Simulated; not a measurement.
# CdAg: energies, forces and stress near the listed structure

A set of self-consistent runs on CdAg under swapped elements, distortions that keep the symmetry, other functionals, to map its energy surface near the listed cell.

Method: DFT PBEsol, scalar-relativistic, plane waves, PAW.

1 further run of the same task is left out (set aside as unsound or not needed).

### 1 The structure to begin with

It takes space group Pm-3m (No. 221, cubic). The conventional cell has a = 3.330 Å, b = 3.330 Å, c = 3.330 Å, α = 90.00°, β = 90.00°, γ = 90.00°. Cd (site symmetry m-3m) has 8 Ag at 2.88 Å as nearest neighbours. Ag (site symmetry m-3m) has 8 Cd at 2.88 Å as nearest neighbours.

As a file:

```xyz
2
Lattice="3.3300 0.0000 0.0000 0.0000 3.3300 0.0000 0.0000 0.0000 3.3300" Properties=species:S:1:pos:R:3 pbc="T T T"
Cd    1.6650    1.6650    1.6650
Ag    0.0000    0.0000    0.0000
```

The structure comes from the Crystallography Open Database.

### 2 Substitution of an element: Ag → Mo, first probe

What differs from the listed cell: Mo takes all sites of Ag, and lengths are scaled by 1.019 as a first guess of the size; strain xx, yy, zz, yz, xz, xy = +0.0, +0.0, +0.0, +0.0, +0.0, +0.0 %.

The input, input.yaml:

```yaml
crystal:
  lattice:
    - [3.3934087308, 0.0, 0.0]
    - [0.0, 3.3934087308, 0.0]
    - [0.0, 0.0, 3.3934087308]
  atoms:
    - { symbol: Cd, position: [0.5, 0.5, 0.5] }
    - { symbol: Mo, position: [0.0, 0.0, 0.0] }
basis:
  ecutwfc: 420
kpoints:
  mp_grid: { grid: [6, 6, 6] }
hamiltonian:
  xc: pbesol
scf:
  occupations: { method: gaussian, width: 0.1 }
output:
  forces: true
  stress: true
  eigenvalues: true
```

The program printed:

```text
Warning: RAYON_NUM_THREADS=1 ignored (pool sized by the plan → 1); use --threads N
Engine: dft, aarch64-unknown-linux-gnu
Pseudopotentials: kind: paw
Pseudopotential: Cd, paw, valence charge 20, recommended cutoff 420 eV (normal), Cd.paw
Pseudopotential: Mo, paw, valence charge 14, recommended cutoff 420 eV (normal), Mo.paw
Functional definition: PBEsol
  exchange = pbesol_x
  correlation = pbesol_c
Crystal: 2 atoms, lattice volume = 39.076 Å³
Basis set: ecut = 420 eV, 751 PW (Γ), exchange–correlation on 48×48×48 points (8 copies of the dense FFT grid, shifted against one another)
Bands: 21, of which v1, the nominal top of the filled ones, is band 17 counted from 1 (16 counted from 0)
Symmetry: 48 space group operations
Space group: Pm-3m (ITA 221), of the structure as read, at distance tolerance 3.4e-5 Å
k-points: 20 of 216
Non-local potential: Cd, projectors of the file, l = 0: 3, l = 1: 2, l = 2: 2, l = 3: 1
Non-local potential: Mo, projectors of the file, l = 0: 3, l = 1: 2, l = 2: 2, l = 3: 1
PAW form: soft (Blöchl's): semilocal exchange-correlation on the pseudo side does not see the compensation charge
PAW frozen core: Cd, regenerated for the run's functional, and the local potential with it (the file was generated under x = pbe(κ = 0.804, μ = 0.2195149727645171), c = pbe(β = 0.06672455060314922))
PAW frozen core: Mo, regenerated for the run's functional, and the local potential with it (the file was generated under x = pbe(κ = 0.804, μ = 0.2195149727645171), c = pbe(β = 0.06672455060314922))
PAW one-centre angular grid: Cd, 590 points (default); XC on 64 Gauss nodes
PAW one-centre angular grid: Mo, 590 points (default); XC on 64 Gauss nodes
Initial density: superposition of atomic densities (neutral atoms: chi_scale 0, normalization atom), corrected by the library's trained network
Initial wavefunctions: pseudopotential atomic-orbital guess
Functional: x = pbesol(κ = 0.804, μ = 0.12345679012345678), c = pbesol(β = 0.046)
SCF iter   1: F=—  HF=-13079.628429 eV  |F-HF|=—  |Δ(HF+E_count)|=         —  Δρ=8.84e-3  dr2=3.76e-2  ethr=1.77e-3  ⟨swp⟩=5.2  Hψ=1640  notcnv=0
preconditioner: auto → Kerker (q_TF=auto, 2.666 Å⁻¹)  [metal: Δε(μ)=0.064 eV  Ē_g=8.279 eV  σ=0.100 eV  W_gap=0.34  n_scr=18 (ndim 8)  ℏωp=25.2 eV  f_vac=0.000  D(μ)=2.33/eV (n_scr^D=26)]
SCF iter   2: F=—  HF=-13079.620611 eV  |F-HF|=—  |Δ(HF+E_count)|=   7.82e-3  Δρ=3.45e-3  dr2=4.92e-3  ethr=1.10e-4  ⟨swp⟩=1.8  Hψ=648  notcnv=0
SCF iter   3: F=—  HF=-13079.619281 eV  |F-HF|=—  |Δ(HF+E_count)|=   1.33e-3  Δρ=8.17e-4  dr2=1.28e-4  ethr=1.45e-5  ⟨swp⟩=2.6  Hψ=595  notcnv=0  defer=1
SCF iter   4: F=—  HF=-13079.619257 eV  |F-HF|=—  |Δ(HF+E_count)|=   2.43e-5  Δρ=9.75e-5  dr2=3.16e-6  ethr=3.76e-7  ⟨swp⟩=2.1  Hψ=523  notcnv=0  defer=2
SCF iter   5: F=—  HF=-13079.619260 eV  |F-HF|=—  |Δ(HF+E_count)|=   3.41e-6  Δρ=4.45e-5  dr2=4.99e-7  ethr=9.29e-9  ⟨swp⟩=2.0  Hψ=707  notcnv=0  defer=2
SCF iter   6: F=-13079.619260 eV  HF=-13079.619260 eV  |F-HF|=2.48e-9  |Δ(HF+E_count)|=   1.18e-7  Δρ=1.11e-5  dr2=2.59e-8  ethr=2.94e-10  ⟨swp⟩=5.8  Hψ=1712  notcnv=0
SCF 1 converged in 6 iterations: F = -13079.619260 eV  dr2 = 2.59e-8
SCF converged after 6 iterations
Free energy (F): -13079.619260 eV
Harris-Foulkes:  -13079.619260 eV  (|F-HF|=2.48e-9)
Internal energy: -13079.608183 eV  (E = F + TS)
E sigma→0 (E₀):  -13079.613722 eV
Entropy (-TS):   -0.011077 eV (-5.538 meV/atom)
Fermi energy:    15.662245 eV
--- Per-component energies (eV) ---
  E_band       = -479.743971
  E_kinetic    = 939.493932
  E_local      = -3824.450477  (includes V_loc(G=0)·N_el)
  E_nonlocal   = 180.078402
  E_hartree    = 1675.711265
  E_xc         = -355.490765
  E_vxc        = -446.392039  (∫ρ·V_xc dr)
  E_paw        = -7154.805856  (= ΣΔE_a)
  E_vpaw       = -679.894170  (= ΣTr[D̂ρ^β])
  E_aug_tail   = 0.000048  (compensation charges beyond the density's cutoff)
  E_ewald      = -4540.695990
  E_core_change = 0.551259  (= ΣΔE_core)
  E_smearing   = -0.011077  (= −TS)
  E_closure    = 0.000000  (closes the sum)
  Σ components = -13079.619260   (vs F -13079.619260, Δ=0.00e0)
--- Forces (eV/Å), atoms counted from 1 ---
  atom   1  Cd     0.00000000    -0.00000000     0.00000000
  atom   2  Mo    -0.00000000    -0.00000000     0.00000000
  max |Σ_I F_I| component: 5.48e-29 eV/Å
--- Stress (GPa, compression-positive) ---
      -16.943382      -0.000000       0.000000
       -0.000000     -16.943382       0.000000
        0.000000       0.000000     -16.943382
  P = ⅓ Tr σ = -16.9434 GPa (-169.434 kbar)
--- Band table (eV; the first three rows and the last of 20) ---
  k-point 0: bands = ["-86.4315", "-47.4958", "-47.4958", "-47.4958", "-45.1748", "-19.1848", "-19.1848", "-19.1848", "7.0768", "7.0768", "7.6763", "7.6763", "7.6763", "8.0184", "14.3348", "14.3348", "16.8087", "16.8087", "16.8087", "21.4923", "21.4923"]
  k-point 1: bands = ["-86.4314", "-47.4976", "-47.4957", "-47.4957", "-45.1727", "-19.2144", "-19.1827", "-19.1827", "7.1206", "7.2039", "7.6448", "7.6448", "7.6959", "8.4618", "14.2884", "14.3764", "16.2563", "16.2563", "16.7628", "19.8005", "22.5676"]
  k-point 2: bands = ["-86.4313", "-47.5012", "-47.4955", "-47.4955", "-45.1684", "-19.2732", "-19.1786", "-19.1786", "7.2108", "7.4436", "7.5833", "7.5833", "7.7357", "9.7580", "13.7025", "14.1914", "15.4660", "15.4660", "16.6707", "18.1852", "24.9289"]
  k-point 19: bands = ["-86.4308", "-47.5011", "-47.5011", "-47.5011", "-45.1534", "-19.2775", "-19.2775", "-19.2775", "7.2866", "7.2866", "7.2866", "8.0754", "8.0754", "12.9472", "12.9472", "12.9472", "17.6418", "17.6418", "17.9002", "21.2038", "21.2038"]
```

Run time: 1.8 s. Hardware: 1 thread of an Arm CPU, shared host; peak memory 0.28 GiB.

### 3 Substitution of an element: Ag → Mo

input.yaml: that of step 2 with these lines changed.

```diff
@@ -11,3 +11,3 @@
 kpoints:
-  mp_grid: { grid: [6, 6, 6] }
+  mp_grid: { grid: [12, 12, 12] }
 hamiltonian:
```

The program printed:

```text
Warning: RAYON_NUM_THREADS=1 ignored (pool sized by the plan → 1); use --threads N
[... 7 set-up lines as earlier in the session ...]
Crystal: 2 atoms, lattice volume = 39.076 Å³
Basis set: ecut = 420 eV, 751 PW (Γ), exchange–correlation on 48×48×48 points (8 copies of the dense FFT grid, shifted against one another)
Bands: 21, of which v1, the nominal top of the filled ones, is band 17 counted from 1 (16 counted from 0)
[... 2 set-up lines as earlier in the session ...]
k-points: 84 of 1728
[... 10 set-up lines as earlier in the session ...]
SCF iter   1: F=—  HF=-13079.612642 eV  |F-HF|=—  |Δ(HF+E_count)|=         —  Δρ=8.21e-3  dr2=3.09e-2  ethr=1.77e-3  ⟨swp⟩=5.2  Hψ=6872  notcnv=0
preconditioner: auto → Kerker (q_TF=auto, 2.666 Å⁻¹)  [metal: Δε(μ)=0.006 eV  Ē_g=8.261 eV  σ=0.100 eV  W_gap=0.04  n_scr=18 (ndim 8)  ℏωp=25.2 eV  f_vac=0.000  D(μ)=3.20/eV (n_scr^D=32)]
SCF iter   2: F=—  HF=-13079.606429 eV  |F-HF|=—  |Δ(HF+E_count)|=   6.21e-3  Δρ=3.10e-3  dr2=3.73e-3  ethr=9.07e-5  ⟨swp⟩=2.1  Hψ=2962  notcnv=0
SCF iter   3: F=—  HF=-13079.605380 eV  |F-HF|=—  |Δ(HF+E_count)|=   1.05e-3  Δρ=7.27e-4  dr2=9.60e-5  ethr=1.10e-5  ⟨swp⟩=2.8  Hψ=2697  notcnv=0  defer=2
SCF iter   4: F=—  HF=-13079.605377 eV  |F-HF|=—  |Δ(HF+E_count)|=   3.01e-6  Δρ=8.66e-5  dr2=2.12e-6  ethr=2.82e-7  ⟨swp⟩=2.4  Hψ=2433  notcnv=0  defer=3
SCF iter   5: F=—  HF=-13079.605377 eV  |F-HF|=—  |Δ(HF+E_count)|=   3.94e-8  Δρ=2.43e-5  dr2=1.22e-7  ethr=6.23e-9  ⟨swp⟩=2.4  Hψ=2398  notcnv=0  defer=3
SCF iter   6: F=-13079.605377 eV  HF=-13079.605377 eV  |F-HF|=2.49e-9  |Δ(HF+E_count)|=   3.41e-9  Δρ=8.01e-6  dr2=1.46e-8  ethr=2.94e-10  ⟨swp⟩=4.6  Hψ=5710  notcnv=0
SCF 1 converged in 6 iterations: F = -13079.605377 eV  dr2 = 1.46e-8
SCF converged after 6 iterations
Free energy (F): -13079.605377 eV
Harris-Foulkes:  -13079.605377 eV  (|F-HF|=2.49e-9)
Internal energy: -13079.589359 eV  (E = F + TS)
E sigma→0 (E₀):  -13079.597368 eV
Entropy (-TS):   -0.016018 eV (-8.009 meV/atom)
Fermi energy:    15.715528 eV
--- Per-component energies (eV) ---
  E_band       = -479.570228
  E_kinetic    = 939.605479
  E_local      = -3824.757554  (includes V_loc(G=0)·N_el)
  E_nonlocal   = 180.159475
  E_hartree    = 1675.892416
  E_xc         = -355.499550
  E_vxc        = -446.404200  (∫ρ·V_xc dr)
  E_paw        = -7154.844941  (= ΣΔE_a)
  E_vpaw       = -679.955144  (= ΣTr[D̂ρ^β])
  E_aug_tail   = 0.000048  (compensation charges beyond the density's cutoff)
  E_ewald      = -4540.695990
  E_core_change = 0.551259  (= ΣΔE_core)
  E_smearing   = -0.016018  (= −TS)
  E_closure    = -0.000000  (closes the sum)
  Σ components = -13079.605377   (vs F -13079.605377, Δ=0.00e0)
--- Forces (eV/Å), atoms counted from 1 ---
  atom   1  Cd     0.00000000    -0.00000000     0.00000000
  atom   2  Mo    -0.00000000     0.00000000     0.00000000
  max |Σ_I F_I| component: 7.74e-29 eV/Å
--- Stress (GPa, compression-positive) ---
      -16.816000       0.000000       0.000000
        0.000000     -16.816000      -0.000000
        0.000000      -0.000000     -16.816000
  P = ⅓ Tr σ = -16.8160 GPa (-168.160 kbar)
--- Band table (eV; the first three rows and the last of 84) ---
  k-point 0: bands = ["-86.4378", "-47.5022", "-47.5022", "-47.5022", "-45.1480", "-19.1597", "-19.1597", "-19.1597", "7.0709", "7.0709", "7.6703", "7.6703", "7.6703", "8.0176", "14.3473", "14.3473", "16.8268", "16.8268", "16.8268", "21.4920", "21.4920"]
  k-point 1: bands = ["-86.4378", "-47.5026", "-47.5021", "-47.5021", "-45.1474", "-19.1677", "-19.1592", "-19.1592", "7.0825", "7.1056", "7.6618", "7.6618", "7.6755", "8.1285", "14.3351", "14.3694", "16.6605", "16.6605", "16.8145", "20.9370", "21.7889"]
  k-point 2: bands = ["-86.4377", "-47.5040", "-47.5021", "-47.5021", "-45.1458", "-19.1894", "-19.1577", "-19.1577", "7.1146", "7.1979", "7.6388", "7.6388", "7.6899", "8.4610", "14.3011", "14.3877", "16.2725", "16.2725", "16.7810", "19.8029", "22.5690"]
  k-point 83: bands = ["-86.4371", "-47.5074", "-47.5074", "-47.5074", "-45.1266", "-19.2526", "-19.2526", "-19.2526", "7.2809", "7.2809", "7.2809", "8.0687", "8.0687", "12.9552", "12.9552", "12.9552", "17.6613", "17.6613", "17.8956", "21.2064", "21.2064"]
```

Wall time 4.7 s (1 thread of an Arm CPU, shared host); peak memory 0.34 GiB.

### 4 Another functional, on a distorted cell: r2SCAN

Against the listed cell: strain xx, yy, zz, yz, xz, xy = +1.2, +1.2, +1.2, +0.0, +0.0, +0.0 %.

The input, input.yaml:

```yaml
crystal:
  lattice:
    - [3.3704262, 0.0, 0.0]
    - [0.0, 3.3704262, 0.0]
    - [0.0, 0.0, 3.3704262]
  atoms:
    - { symbol: Cd, position: [0.5, 0.5, 0.5] }
    - { symbol: Ag, position: [0.0, 0.0, 0.0] }
basis:
  ecutwfc: 500
kpoints:
  mp_grid: { grid: [12, 12, 12] }
hamiltonian:
  xc: r2scan
scf:
  occupations: { method: gaussian, width: 0.1 }
output:
  forces: true
  stress: true
  eigenvalues: true
```

The program printed:

```text
Warning: RAYON_NUM_THREADS=1 ignored (pool sized by the plan → 1); use --threads N
[... 2 set-up lines as earlier in the session ...]
Pseudopotential: Cd, paw, valence charge 20, recommended cutoff 500 eV (meta_gga), Cd.paw
Pseudopotential: Ag, paw, valence charge 19, recommended cutoff 500 eV (meta_gga), Ag.paw
Functional definition: r2SCAN
  parameter k0 = 0.174
  parameter k1 = 0.065
  parameter a1 = 4.9479
  exchange = r2scan_x(k0 = k0, k1 = k1, a1 = a1)
  correlation = r2scan_c
Crystal: 2 atoms, lattice volume = 38.287 Å³
Basis set: ecut = 500 eV, 949 PW (Γ), exchange–correlation on 100×100×100 points (64 copies of the dense FFT grid, shifted against one another)
Bands: 24, of which v1, the nominal top of the filled ones, is band 20 counted from 1 (19 counted from 0)
[... 2 set-up lines as earlier in the session ...]
k-points: 84 of 1728
[... 1 set-up line as earlier in the session ...]
Non-local potential: Ag, projectors of the file, l = 0: 3, l = 1: 2, l = 2: 2, l = 3: 1
[... 1 set-up line as earlier in the session ...]
PAW frozen core: Cd, regenerated for the run's functional (the file was generated under x = pbe(κ = 0.804, μ = 0.2195149727645171), c = pbe(β = 0.06672455060314922))
PAW frozen core: Ag, regenerated for the run's functional (the file was generated under x = pbe(κ = 0.804, μ = 0.2195149727645171), c = pbe(β = 0.06672455060314922))
PAW one-centre angular grid: Cd, 590 points (default); XC on 160 Gauss nodes
PAW one-centre angular grid: Ag, 590 points (default); XC on 160 Gauss nodes
[... 2 set-up lines as earlier in the session ...]
Functional: x = r2scan, c = r2scan; τ floored in thin density (d = 2e-4 eV/Å³)
SCF iter   1: F=—  HF=-15872.255940 eV  |F-HF|=—  |Δ(HF+E_count)|=         —  Δρ=9.20e-3  dr2=3.31e-2  dr2_τ=8.78e-3  ethr=1.77e-3  ⟨swp⟩=5.3  Hψ=7693  notcnv=0
preconditioner: auto → Resta (q_TF=auto, 2.737 Å⁻¹)  ε∞=5.6  [insulator: Δε(μ)=0.125 eV  Ē_g=13.446 eV  σ=0.100 eV  W_gap=0.58  n_scr=18 (ndim 8)  ℏωp=28.8 eV  f_vac=0.000  D(μ)=0.47/eV (n_scr^D=0)  ε∞_Penn≈5.6]
SCF iter   2: F=—  HF=-15872.249744 eV  |F-HF|=—  |Δ(HF+E_count)|=   6.20e-3  Δρ=4.31e-3  dr2=3.93e-3  dr2_τ=7.76e-4  ethr=8.48e-5  ⟨swp⟩=1.8  Hψ=2860  notcnv=0  defer=1
SCF iter   3: F=—  HF=-15872.249626 eV  |F-HF|=—  |Δ(HF+E_count)|=   1.18e-4  Δρ=1.71e-3  dr2=7.97e-4  dr2_τ=5.09e-5  ethr=1.01e-5  ⟨swp⟩=1.0  Hψ=1975  notcnv=0  defer=1
SCF iter   4: F=—  HF=-15872.249579 eV  |F-HF|=—  |Δ(HF+E_count)|=   4.75e-5  Δρ=2.92e-4  dr2=1.63e-5  dr2_τ=2.85e-6  ethr=2.04e-6  ⟨swp⟩=2.0  Hψ=2399  notcnv=0  defer=1
SCF iter   5: F=—  HF=-15872.249642 eV  |F-HF|=—  |Δ(HF+E_count)|=   6.33e-5  Δρ=8.25e-5  dr2=1.45e-6  dr2_τ=1.25e-7  ethr=4.18e-8  ⟨swp⟩=2.0  Hψ=3522  notcnv=0  defer=1
SCF iter   6: F=—  HF=-15872.249645 eV  |F-HF|=—  |Δ(HF+E_count)|=   2.42e-6  Δρ=2.51e-5  dr2=1.81e-7  dr2_τ=1.20e-8  ethr=3.72e-9  ⟨swp⟩=2.0  Hψ=3443  notcnv=0  defer=1
SCF iter   7: F=-15872.249645 eV  HF=-15872.249645 eV  |F-HF|=6.65e-9  |Δ(HF+E_count)|=   2.30e-7  Δρ=4.55e-6  dr2=5.65e-9  dr2_τ=3.52e-10  ethr=2.56e-10  ⟨swp⟩=6.3  Hψ=8266  notcnv=0
SCF 1 converged in 7 iterations: F = -15872.249645 eV  dr2 = 5.65e-9
SCF converged after 7 iterations
Free energy (F): -15872.249645 eV
Harris-Foulkes:  -15872.249645 eV  (|F-HF|=6.65e-9)
Internal energy: -15872.247266 eV  (E = F + TS)
E sigma→0 (E₀):  -15872.248456 eV
Entropy (-TS):   -0.002378 eV (-1.189 meV/atom)
Fermi energy:    16.021330 eV
--- Per-component energies (eV) ---
  E_band       = -674.041468
  E_kinetic    = 1032.712816
  E_local      = -5097.505155  (includes V_loc(G=0)·N_el)
  E_nonlocal   = 114.064842
  E_hartree    = 2367.765325
  E_xc         = -347.223457
  E_vxc        = -509.835138  (∫ρ·V_xc dr)
  E_paw        = -8026.654538  (= ΣΔE_a)
  E_vpaw       = -985.551922  (= ΣTr[D̂ρ^β])
  E_aug_tail   = 0.000073  (compensation charges beyond the density's cutoff)
  E_vtau       = 36.537505  (kinetic-family band-sum trace: ∫τ·v_τ [+ j·A + Jᵃ·Aᵃ] dr)
  E_ewald      = -5914.333090
  E_core_change = -1.074081  (= ΣΔE_core)
  E_smearing   = -0.002378  (= −TS)
  E_closure    = 0.000000  (closes the sum)
  Σ components = -15872.249645   (vs F -15872.249645, Δ=0.00e0)
--- Forces (eV/Å), atoms counted from 1 ---
  atom   1  Cd     0.00000000    -0.00000000    -0.00000000
  atom   2  Ag    -0.00000000     0.00000000    -0.00000000
  max |Σ_I F_I| component: 1.97e-28 eV/Å
--- Stress (GPa, compression-positive) ---
       -1.779854      -0.000000       0.000000
       -0.000000      -1.779854       0.000000
       -0.000000       0.000000      -1.779854
  P = ⅓ Tr σ = -1.7799 GPa (-17.799 kbar)
--- Band table (eV; the first three rows and the last of 84) ---
  k-point 0: bands = ["-89.8508", "-79.0414", "-49.9842", "-49.9842", "-49.9842", "-41.6459", "-41.6459", "-41.6459", "6.2121", "6.2121", "6.8724", "6.8724", "6.8724", "7.2269", "10.6014", "10.6014", "11.4640", "11.4640", "11.4640", "21.2723", "21.2723", "21.2723", "25.7427", "26.8358"]
  k-point 1: bands = ["-89.8508", "-79.0414", "-49.9846", "-49.9841", "-49.9841", "-41.6468", "-41.6458", "-41.6458", "6.2248", "6.2465", "6.8638", "6.8638", "6.8794", "7.3359", "10.5888", "10.6254", "11.4180", "11.4180", "11.4544", "20.3718", "21.4591", "21.4591", "26.0567", "26.8601"]
  k-point 2: bands = ["-89.8508", "-79.0413", "-49.9859", "-49.9840", "-49.9840", "-41.6493", "-41.6457", "-41.6457", "6.2599", "6.3377", "6.8403", "6.8403", "6.8986", "7.6628", "10.5540", "10.6940", "11.2969", "11.2969", "11.4280", "18.6456", "22.0010", "22.0010", "26.2275", "26.9342"]
  k-point 83: bands = ["-89.8500", "-79.0398", "-49.9902", "-49.9902", "-49.9902", "-41.6572", "-41.6572", "-41.6572", "6.4254", "6.4254", "6.4254", "7.2344", "7.2344", "10.0962", "10.0962", "10.0962", "11.7305", "11.7305", "18.5716", "20.2724", "20.2724", "20.2724", "20.3352", "20.3352"]
```

Wall time 16 s (1 thread of an Arm CPU, shared host); peak memory 0.42 GiB.

[end of part 1 of 2]
